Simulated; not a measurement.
**TiMoC2 under changes of volume**

One of the cells (10.279 Å³/atom); the others are scaled copies at fixed shape and fractional positions:

```
Mo Ti C
1.0
     1.53210    0.88456    5.05670
    -1.53210    0.88456    5.05670
     0.00000   -1.76911    5.05670
Mo Ti C
1 1 2
Direct
  0.50000 0.50000 0.50000
  0.00000 0.00000 0.00000
  0.25147 0.25147 0.25147
  0.74853 0.74853 0.74853
```

The cell comes from a database or a generator and needn't be the stable form of this composition.

```yaml
Program: an electronic-structure code
Functional: PBE
Potentials_or_basis: built-in PAW
Cutoff: "420 eV (not typed: the program's choice for these potentials)"
k_mesh: 10 × 10 × 10
Occupations: fermi-dirac, width 0.05 eV
Spin: no spin polarisation
```

```csv
volume (Å³/atom),energy over the lowest point (meV/atom),pressure (GPa),largest force (eV/Å)
9.663,29.70,18.5,0.070
9.868,10.88,11.0,0.002
10.074,1.30,4.2,0.059
10.279,0.00,-2.0,0.115
10.485,6.17,-7.5,0.166
10.691,19.05,-12.5,0.212
10.896,?,?,?
```

What does the run at 10.896 Å³/atom give?

Energy over the lowest point 37.97 meV/atom; pressure -16.9 GPa; largest force 0.254 eV/Å.

Worked out: A Birch-Murnaghan fit of order 3 (a polynomial in V^(-2/3)) to the other rows has its minimum at 10.21 Å³/atom with B0 = V·E''(V) = 299 GPa and B' = 4.4 at fixed shape and positions, which overstates the stiffness. It gives 37.82 meV/atom at 10.896 Å³/atom, against the run's 37.97, and -dE/dV = -16.8 GPa, against -16.9.

Energies are extrapolated to zero smearing.

Time and hardware: 7 timed runs behind this (PBE single point; inputs of 4 atoms) took 2.8 to 5.7 s of wall time each (median 3.1 s), on 2 threads of Intel Xeon at 2.7 GHz. Launch command: `dft run input.yaml --threads 2 --pin off --max-ram 5120MiB --backend cpu --events-out ev --progress --plain --runs-dir out`. The hosts were shared, so the times are rough. The program was a development build.
